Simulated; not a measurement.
**InH− (doublet): one geometry, many settings at distance In1–H2 = 2.356 Å**

What do other methods and options give for InH− (doublet) at this geometry, and how long do they take?

Computed with an electronic-structure code, Gaussian basis. Level: the settings change from run to run.

18 further runs of the same task are left out: 1 for a known fault of the program, 12 that didn't finish, 5 set aside as unsound or not needed.

## (1) The geometry

The geometry derives from a PBE0/def2-TZVPD stationary point (not a proven minimum). One bond is set to the value named and the two fragments are kept rigid. No spin-orbit coupling is included. Elements past krypton take def2 core potentials.

2 atoms, charge -1, spin multiplicity 2.

Atoms are counted from 1 here; the program's logs count them from 0.

No contacts short enough for the rule that draws bonds.

## (2) NEVPT2(3,5)/def2-SVPD

The input, in.yaml:

```yaml
crystal:
  periodic: [false, false, false]
  atoms:
    - {symbol: In, position_ang: [0.000000, 0.000000, 0.000000]}
    - {symbol: H, position_ang: [0.000000, 0.000000, 2.356000]}
basis:
  gaussian: {orbitals: def2-SVPD, fitting: {mean_field: def2-universal-jkfit}}
total_charge: -1
magnetization: {spin_polarized: false, initial_magnetization: 1}
correlation: {method: sc_nevpt2, electrons: valence, active_space: {window: {electrons: 3, orbitals: 5}}}
accuracy: high
output: {forces: true}
```

Launch:

```bash
> dft run in.yaml --threads 1 --pin off --events-out ev --progress --plain --max-ram 2393MiB
```

Standard output:

```text
Functional definition: HF
  name "HF"
  cite "Fock, Z. Phys. 61, 126 (1930) doi:10.1007/BF01340294"
  parent pbe
  exchange = exact_x
  correlation = 0
236 factors; integrals over basis functions are off by at most 5.4e-1 eV
mean field evaluation 1: about -5162.7711 eV, gradient 8.2e0 eV
mean field evaluation 2: about -5163.2070 eV, gradient 3.2e0 eV
mean field evaluation 4: about -5163.2510 eV, gradient 2.1e-1 eV
mean field evaluation 8: about -5163.2516 eV, gradient 1.8e-1 eV
mean field evaluation 16: about -5163.2487 eV, gradient 4.7e-1 eV
mean field -5163.25172449 eV, -189.7460010972 hartree, gradient 3.6e-8 eV, S^2 0.750000; 6 other end points of the search recorded, 0 dependent functions left out
reference -5163.25172449 eV, -189.7460010972 hartree; 12, 11 occupied and 28, 29 virtual orbitals, 236 factors
state -5164.02554573 eV, -189.7744385034 hartree
state -5164.02554573 eV, -189.7744385034 hartree; corrected -5165.74534997 eV, -189.8376401434 hartree
state -5163.89646207 eV, -189.7696947664 hartree
state -5163.89646207 eV, -189.7696947664 hartree; corrected -5165.73171867 eV, -189.8371392023 hartree
state -5164.02554573 eV, -189.7744385034 hartree; corrected -5165.74534997 eV, -189.8376401434 hartree
2 active orbitals were swapped for others, from the solution at -5163.89596546 eV, -189.7696765161 hartree to that at -5164.02552834 eV, -189.7744378643 hartree; typed "places" are swapped only where nearly empty or full, and so, without "given_window_search", are "orbital_numbers", "shells" and a window whose orbitals a file names under [Active]
the calculation of the forces begins
Total energy: -5165.74534997 eV, -189.8376401434 hartree
Atom 0 at     0.000000     0.000000     0.000000 Å, force     0.000000    -0.000000     1.029133 eV/Å
Atom 1 at     0.000000     0.000000     2.356000 Å, force    -0.000000     0.000000    -1.029133 eV/Å
Dipole moment:    -0.000000     0.000000    -0.666025 e Å
```

Run time: 2.3 s. Hardware: 1 thread of Arm Neoverse V2, shared host.

From the report: 26 determinants; active occupations 1.93, 1.00, 0.05, 0.01, 0.01.

## (3) CCSD on ROHF/def2-TZVP

The input, in.yaml:

```yaml
crystal:
  periodic: [false, false, false]
  atoms:
    - {symbol: In, position_ang: [0.000000, 0.000000, 0.000000]}
    - {symbol: H, position_ang: [0.000000, 0.000000, 2.356000]}
basis:
  gaussian: {orbitals: def2-TZVP}
total_charge: -1
magnetization: {spin_polarized: false, initial_magnetization: 1}
hamiltonian: {pseudopotentials: {relativity: none}}
correlation: {method: ccsd, electrons: outside_noble_gas}
scf: {lower_state_search: full}
```

Launched as before.

Standard output:

```text
Functional definition: HF
  name "HF"
  cite "Fock, Z. Phys. 61, 126 (1930) doi:10.1007/BF01340294"
  parent pbe
  exchange = exact_x
  correlation = 0
539 factors; integrals over basis functions are off by at most 1.2e-3 eV
mean field evaluation 1: about -5162.7413 eV, gradient 9.8e0 eV
mean field evaluation 2: about -5162.7431 eV, gradient 9.8e0 eV
mean field evaluation 4: about -5163.4257 eV, gradient 1.2e0 eV
mean field evaluation 8: about -5163.4455 eV, gradient 5.7e-2 eV
mean field evaluation 16: about -5163.3490 eV, gradient 5.4e0 eV
mean field evaluation 32: about -5163.4291 eV, gradient 6.8e-1 eV
mean field evaluation 64: about -5152.3805 eV, gradient 1.3e1 eV
mean field evaluation 96: about -5161.3827 eV, gradient 5.3e-2 eV
mean field evaluation 128: about -5161.0758 eV, gradient 2.1e-2 eV
mean field evaluation 160: about -5161.3665 eV, gradient 7.0e-1 eV
mean field evaluation 192: about -5161.0785 eV, gradient 6.0e-1 eV
mean field -5163.44554723 eV, -189.7531239515 hartree, gradient 2.3e-6 eV, S^2 0.750000; 7 other end points of the search recorded, 0 dependent functions left out
mean field evaluation 224: about -5163.5130 eV, gradient 2.1e-1 eV
determinant -5163.44554723 eV, -189.7531239515 hartree, with singles and doubles -5165.67920999 eV, -189.8352095439 hartree
determinant -5161.38285126 eV, -189.6773212729 hartree, with singles and doubles -5163.62541566 eV, -189.7597339946 hartree
determinant -5161.07579428 eV, -189.6660371371 hartree, with singles and doubles -5163.16456586 eV, -189.7427980767 hartree
9 core orbitals not correlated: weight in the atoms' cores, before any rotation towards them, 1.000 or more for the frozen orbitals, at most 0.000 for the correlated occupied ones
reference -5163.44554723 eV, -189.7531239515 hartree; 3, 2 occupied and 44, 45 virtual orbitals, 539 factors
second order -1.62389218 eV of doubles, -0.03564128 eV of singles
cycle   1  -2.17640330 eV  change   -1.1e-1 eV  update   2.0e-2
cycle   2  -2.18090643 eV  change   -4.5e-3 eV  update   5.2e-3
cycle   3  -2.18272251 eV  change   -1.8e-3 eV  update   2.1e-3
cycle   4  -2.18343012 eV  change   -7.1e-4 eV  update   7.1e-4
cycle   5  -2.18356173 eV  change   -1.3e-4 eV  update   2.8e-4
cycle   6  -2.18359872 eV  change   -3.7e-5 eV  update   9.5e-5
cycle   7  -2.18362054 eV  change   -2.2e-5 eV  update   4.5e-5
cycle   8  -2.18361299 eV  change    7.6e-6 eV  update   1.9e-5
cycle   9  -2.18360501 eV  change    8.0e-6 eV  update   6.4e-6
cycle  10  -2.18360385 eV  change    1.2e-6 eV  update   2.1e-6
Total energy: -5165.62915108 eV, -189.8333699128 hartree
```

It took 2 s on 1 thread of Arm Neoverse V2, shared host.

From the report: correlation -2.1836 eV; T1 0.028; largest double amplitude 0.07.

## (4) CISDT/def2-SVPD

The input, in.yaml:

```yaml
crystal:
  periodic: [false, false, false]
  atoms:
    - {symbol: In, position_ang: [0.000000, 0.000000, 0.000000]}
    - {symbol: H, position_ang: [0.000000, 0.000000, 2.356000]}
basis:
  gaussian: {orbitals: def2-SVPD}
total_charge: -1
magnetization: {spin_polarized: false, initial_magnetization: 1}
correlation: {active_space: {ras: {orbitals: [2, 1, 28], electrons: 5, max_holes: 3, max_particles: 3}, fixed_orbitals: true}}
scf: {lower_state_search: full}
output: {forces: true}
```

Launched as before.

Standard output:

```text
Functional definition: HF
  name "HF"
  cite "Fock, Z. Phys. 61, 126 (1930) doi:10.1007/BF01340294"
  parent pbe
  exchange = exact_x
  correlation = 0
505 factors; integrals over basis functions are off by at most 3.5e-4 eV
mean field evaluation 1: about -5162.7671 eV, gradient 8.2e0 eV
mean field evaluation 2: about -5162.7715 eV, gradient 8.2e0 eV
mean field evaluation 4: about -5163.2421 eV, gradient 7.7e-1 eV
mean field evaluation 8: about -5163.2508 eV, gradient 2.1e-1 eV
mean field evaluation 16: about -5163.0967 eV, gradient 2.8e0 eV
mean field evaluation 32: about -5163.1328 eV, gradient 1.3e0 eV
mean field evaluation 64: about -5161.9705 eV, gradient 4.3e-1 eV
mean field evaluation 96: about -5162.0948 eV, gradient 7.0e-1 eV
mean field evaluation 128: about -5161.9980 eV, gradient 5.9e-3 eV
mean field evaluation 160: about -5161.9980 eV, gradient 1.3e-2 eV
mean field -5163.25160428 eV, -189.7459966796 hartree, gradient 2.9e-6 eV, S^2 0.750000; 10 other end points of the search recorded, 0 dependent functions left out
reference -5163.25160428 eV, -189.7459966796 hartree; 12, 11 occupied and 28, 29 virtual orbitals, 505 factors
state -5165.42008130 eV, -189.8256867402 hartree
the calculation of the forces begins
Total energy: -5165.42008130 eV, -189.8256867402 hartree
Atom 0 at     0.000000     0.000000     0.000000 Å, force    -0.000000    -0.000000     1.006745 eV/Å
Atom 1 at     0.000000     0.000000     2.356000 Å, force     0.000000    -0.000000    -1.006745 eV/Å
Dipole moment:    -0.000000    -0.000000    -0.696596 e Å
```

Wall time 2.4 s (1 thread of Arm Neoverse V2, shared host).

From the report: 35,967 determinants.

## (5) HF/def2-SVPD

The input, in.yaml:

```yaml
crystal:
  periodic: [false, false, false]
  atoms:
    - {symbol: In, position_ang: [0.000000, 0.000000, 0.000000]}
    - {symbol: H, position_ang: [0.000000, 0.000000, 2.356000]}
basis:
  gaussian: {orbitals: def2-SVPD, fitting: {mean_field: def2-universal-jkfit}}
total_charge: -1
magnetization: {spin_polarized: true, initial_magnetization: 1}
hamiltonian: {xc: hf}
output: {forces: true, orbitals: {seedname: orbitals}}
```

Launched as before.

Standard output:

```text
Functional definition: HF
  name "HF"
  cite "Fock, Z. Phys. 61, 126 (1930) doi:10.1007/BF01340294"
  parent pbe
  exchange = exact_x
  correlation = 0
236 factors; integrals over basis functions are off by at most 5.4e-1 eV
mean field evaluation 1: about -5162.7899 eV, gradient 6.2e0 eV
mean field evaluation 2: about -5163.2521 eV, gradient 2.4e0 eV
mean field evaluation 4: about -5163.3271 eV, gradient 3.2e-1 eV
mean field evaluation 8: about -5163.3342 eV, gradient 7.3e-5 eV
mean field evaluation 16: about -5163.3024 eV, gradient 3.7e-1 eV
mean field evaluation 32: about -5162.7774 eV, gradient 2.7e0 eV
mean field evaluation 64: about -5158.6681 eV, gradient 6.0e0 eV
mean field evaluation 96: about -5161.9907 eV, gradient 4.3e-1 eV
mean field -5163.33417976 eV, -189.7490312725 hartree, gradient 3.3e-5 eV, S^2 0.770513; 0 other end points of the search recorded, 0 dependent functions left out
the calculation of the forces begins
reference -5163.33417976 eV, -189.7490312725 hartree; 12, 11 occupied and 28, 29 virtual orbitals, 236 factors
Total energy: -5163.33417976 eV, -189.7490312725 hartree
Atom 0 at     0.000000     0.000000     0.000000 Å, force     0.000000     0.000000     1.110838 eV/Å
Atom 1 at     0.000000     0.000000     2.356000 Å, force    -0.000000    -0.000000    -1.110838 eV/Å
Dipole moment:    -0.000000    -0.000000    -0.725668 e Å
```

It took 0.42 s on 1 thread of Arm Neoverse V2, shared host.

From the report: ⟨S²⟩ of the determinant 0.771 (pure doublet: 0.75).

## (6) CCSD(T) on ROHF/def2-SVPD

The input, in.yaml:

```yaml
crystal:
  periodic: [false, false, false]
  atoms:
    - {symbol: In, position_ang: [0.000000, 0.000000, 0.000000]}
    - {symbol: H, position_ang: [0.000000, 0.000000, 2.356000]}
basis:
  gaussian: {orbitals: def2-SVPD}
total_charge: -1
magnetization: {spin_polarized: false, initial_magnetization: 1}
correlation: {method: ccsd_t, electrons: valence}
output: {forces: true}
```

Same command.

Standard output:

```text
Functional definition: HF
  name "HF"
  cite "Fock, Z. Phys. 61, 126 (1930) doi:10.1007/BF01340294"
  parent pbe
  exchange = exact_x
  correlation = 0
505 factors; integrals over basis functions are off by at most 3.5e-4 eV
mean field evaluation 1: about -5162.7671 eV, gradient 8.2e0 eV
mean field evaluation 2: about -5162.7715 eV, gradient 8.2e0 eV
mean field evaluation 4: about -5163.2421 eV, gradient 7.7e-1 eV
mean field evaluation 8: about -5163.2508 eV, gradient 2.1e-1 eV
mean field evaluation 16: about -5163.2025 eV, gradient 3.2e0 eV
mean field evaluation 32: about -5162.4974 eV, gradient 2.9e0 eV
mean field evaluation 64: about -5159.7628 eV, gradient 6.0e0 eV
mean field evaluation 96: about -5161.3309 eV, gradient 2.3e0 eV
mean field evaluation 128: about -5160.6619 eV, gradient 4.7e-1 eV
mean field evaluation 160: about -5160.0430 eV, gradient 7.7e-1 eV
mean field evaluation 192: about -5163.2516 eV, gradient 3.1e-4 eV
mean field evaluation 224: about -5160.6683 eV, gradient 1.4e-1 eV
mean field evaluation 256: about -5161.8950 eV, gradient 3.1e-1 eV
mean field -5163.25160428 eV, -189.7459966796 hartree, gradient 2.9e-6 eV, S^2 0.750000; 10 other end points of the search recorded, 0 dependent functions left out
mean field evaluation 288: about -5163.3300 eV, gradient 1.5e-1 eV
determinant -5163.25160428 eV, -189.7459966796 hartree, with singles and doubles -5166.19526860 eV, -189.8541743481 hartree
determinant -5161.99800418 eV, -189.6999277256 hartree, with singles and doubles -5164.92439617 eV, -189.8074706476 hartree
determinant -5160.66885044 eV, -189.6510822267 hartree, with singles and doubles -5163.48064579 eV, -189.7544137999 hartree
determinant -5160.17578210 eV, -189.6329622993 hartree, with singles and doubles -5163.12379994 eV, -189.7412999568 hartree
determinant -5160.03617552 eV, -189.6278318523 hartree, with singles and doubles -5162.95604728 eV, -189.7351351604 hartree
4 core orbitals not correlated: weight in the atoms' cores, before any rotation towards them, 1.000 or more for the frozen orbitals, at most 0.000 for the correlated occupied ones
reference -5163.25160428 eV, -189.7459966796 hartree; 8, 7 occupied and 28, 29 virtual orbitals, 505 factors
second order -2.28865727 eV of doubles, -0.04484123 eV of singles
cycle   1  -2.94339128 eV  change    2.7e-4 eV  update   6.4e-4
cycle   2  -2.94335942 eV  change    3.2e-5 eV  update   4.1e-4
cycle   3  -2.94329122 eV  change    6.8e-5 eV  update   2.0e-4
cycle   4  -2.94331120 eV  change   -2.0e-5 eV  update   6.1e-5
cycle   5  -2.94336997 eV  change   -5.9e-5 eV  update   1.9e-5
cycle   6  -2.94338298 eV  change   -1.3e-5 eV  update   6.6e-6
cycle   7  -2.94337844 eV  change    4.5e-6 eV  update   2.7e-6
cycle   8  -2.94337799 eV  change    4.5e-7 eV  update   7.5e-7
cycle   9  -2.94337809 eV  change   -9.4e-8 eV  update   3.6e-7
perturbative correction -0.10004888 eV, -0.0036767284 hartree
the calculation of the forces begins
Total energy: -5166.29503124 eV, -189.8578405576 hartree
Atom 0 at     0.000000     0.000000     0.000000 Å, force     0.000000    -0.000000     1.050180 eV/Å
Atom 1 at     0.000000     0.000000     2.356000 Å, force     0.000000    -0.000000    -1.050180 eV/Å
Dipole moment:    -0.000000     0.000000    -0.699841 e Å
```

Run time: 5.5 s. Hardware: 1 thread of Arm Neoverse V2, shared host.

From the report: correlation -3.0434 eV; T1 0.017; largest double amplitude 0.06.

## (7) BCCD/def2-mTZVP

The input, in.yaml:

```yaml
crystal:
  periodic: [false, false, false]
  atoms:
    - {symbol: In, position_ang: [0.000000, 0.000000, 0.000000]}
    - {symbol: H, position_ang: [0.000000, 0.000000, 2.356000]}
basis:
  gaussian: {orbitals: def2-mTZVP}
total_charge: -1
magnetization: {spin_polarized: false, initial_magnetization: 1}
hamiltonian: {xc: {name: B3LYP}}
correlation: {method: bccd, electrons: all}
output: {forces: true}
```

Launched as before.

Standard output:

```text
Functional definition: B3LYP
  name "B3LYP"
  cite "Stephens, Devlin, Chabalowski & Frisch, J. Phys. Chem. 98, 11623 (1994) doi:10.1021/j100096a001"
  cite "Becke, Phys. Rev. A 38, 3098 (1988) doi:10.1103/PhysRevA.38.3098"
  cite "Lee, Yang & Parr, Phys. Rev. B 37, 785 (1988) doi:10.1103/PhysRevB.37.785"
  cite "Vosko, Wilk & Nusair, Can. J. Phys. 58, 1200 (1980) doi:10.1139/p80-159"
  parameter a0 = 0.2
  parameter ax = 0.72
  parameter ac = 0.81
  exchange = (1 - a0 - ax)*slater_x + ax*b88_x + a0*exact_x
  correlation = (1 - ac)*vwn_rpa_c + ac*lyp_c
472 factors; integrals over basis functions are off by at most 1.6e-4 eV
mean field evaluation 1: about -5190.6203 eV, gradient 1.7e1 eV
mean field evaluation 2: about -5190.6245 eV, gradient 1.7e1 eV
mean field evaluation 4: about -5191.4918 eV, gradient 1.2e0 eV
mean field evaluation 8: about -5191.5011 eV, gradient 6.6e-2 eV
mean field evaluation 16: about -5191.5012 eV, gradient 2.9e-5 eV
mean field evaluation 32: about -5191.4852 eV, gradient 8.6e-1 eV
mean field -5191.50116469 eV, -190.7841488764 hartree, gradient 2.4e-6 eV, S^2 0.750000; 2 other end points of the search recorded, 0 dependent functions left out
mean field evaluation 64: about -5162.0432 eV, gradient 6.5e0 eV
reference -5163.05273400 eV, -189.7386883317 hartree; 12, 11 occupied and 27, 28 virtual orbitals, 472 factors
second order -4.19227219 eV of doubles, -0.31276960 eV of singles
cycle   1  -4.51650781 eV  change   -1.6e-2 eV  update   8.0e-2
cycle   2  -4.72523005 eV  change   -2.1e-1 eV  update   3.1e-2
cycle   3  -4.77084353 eV  change   -4.6e-2 eV  update   1.6e-2
cycle   4  -4.77018636 eV  change    6.6e-4 eV  update   5.5e-3
cycle   5  -4.77125132 eV  change   -1.1e-3 eV  update   2.1e-3
cycle   6  -4.77050890 eV  change    7.4e-4 eV  update   1.1e-3
cycle   7  -4.77046580 eV  change    4.3e-5 eV  update   5.3e-4
cycle   8  -4.77057969 eV  change   -1.1e-4 eV  update   2.4e-4
cycle   9  -4.77064775 eV  change   -6.8e-5 eV  update   1.0e-4
cycle  10  -4.77059254 eV  change    5.5e-5 eV  update   5.0e-5
cycle  11  -4.77060062 eV  change   -8.1e-6 eV  update   2.3e-5
cycle  12  -4.77058464 eV  change    1.6e-5 eV  update   9.4e-6
cycle  13  -4.77059190 eV  change   -7.3e-6 eV  update   3.5e-6
cycle  14  -4.77058952 eV  change    2.4e-6 eV  update   1.3e-6
cycle  15  -4.77058903 eV  change    4.9e-7 eV  update   4.8e-7
the calculation of the forces begins
Total energy: -5167.82332303 eV, -189.9140042448 hartree
Atom 0 at     0.000000     0.000000     0.000000 Å, force     0.000000     0.000000     1.008409 eV/Å
Atom 1 at     0.000000     0.000000     2.356000 Å, force    -0.000000    -0.000000    -1.008409 eV/Å
Dipole moment:    -0.000000    -0.000000    -0.596351 e Å
```

It took 8 s on 1 thread of Arm Neoverse V2, shared host.

From the report: correlation -4.7706 eV; largest double amplitude 0.08.

## (8) The runs in one table

Where basis and cores are those of an earlier FCI/def2-SVPD run (-5165.4908 eV), and the state is the same kind, the miss against it is given.

```
                              level         correlated  functions  energy (eV)  from FCI (meV)    time
              NEVPT2(3,5)/def2-SVPD            valence         40   -5165.7453                   2.3 s
             CCSD on ROHF/def2-TZVP  outside noble gas         56   -5165.6292                     2 s
                    CISDT/def2-SVPD  outside noble gas         40   -5165.4201            70.7   2.4 s
                       HF/def2-SVPD                            40   -5163.3342          2156.6  0.42 s
          CCSD(T) on ROHF/def2-SVPD            valence         40   -5166.2950                   5.5 s
BCCD/def2-mTZVP (on B3LYP orbitals)                all         39   -5167.8233                     8 s
```

## (9) Results

| quantity | value |
| --- | --- |
| runs | 6 |
| quickest | HF/def2-SVPD, 0.42 s |
| slowest | BCCD/def2-mTZVP (on B3LYP orbitals), 8 s |

**Reading.** Total energies in different bases, with other cores or another treatment of relativity can't be set against each other. BCCD/def2-mTZVP (on B3LYP orbitals) took 19 times as long as HF/def2-SVPD; the jobs differ in more than the method. Hartree-Fock, CASSCF and CASCI lack dynamic correlation by design.
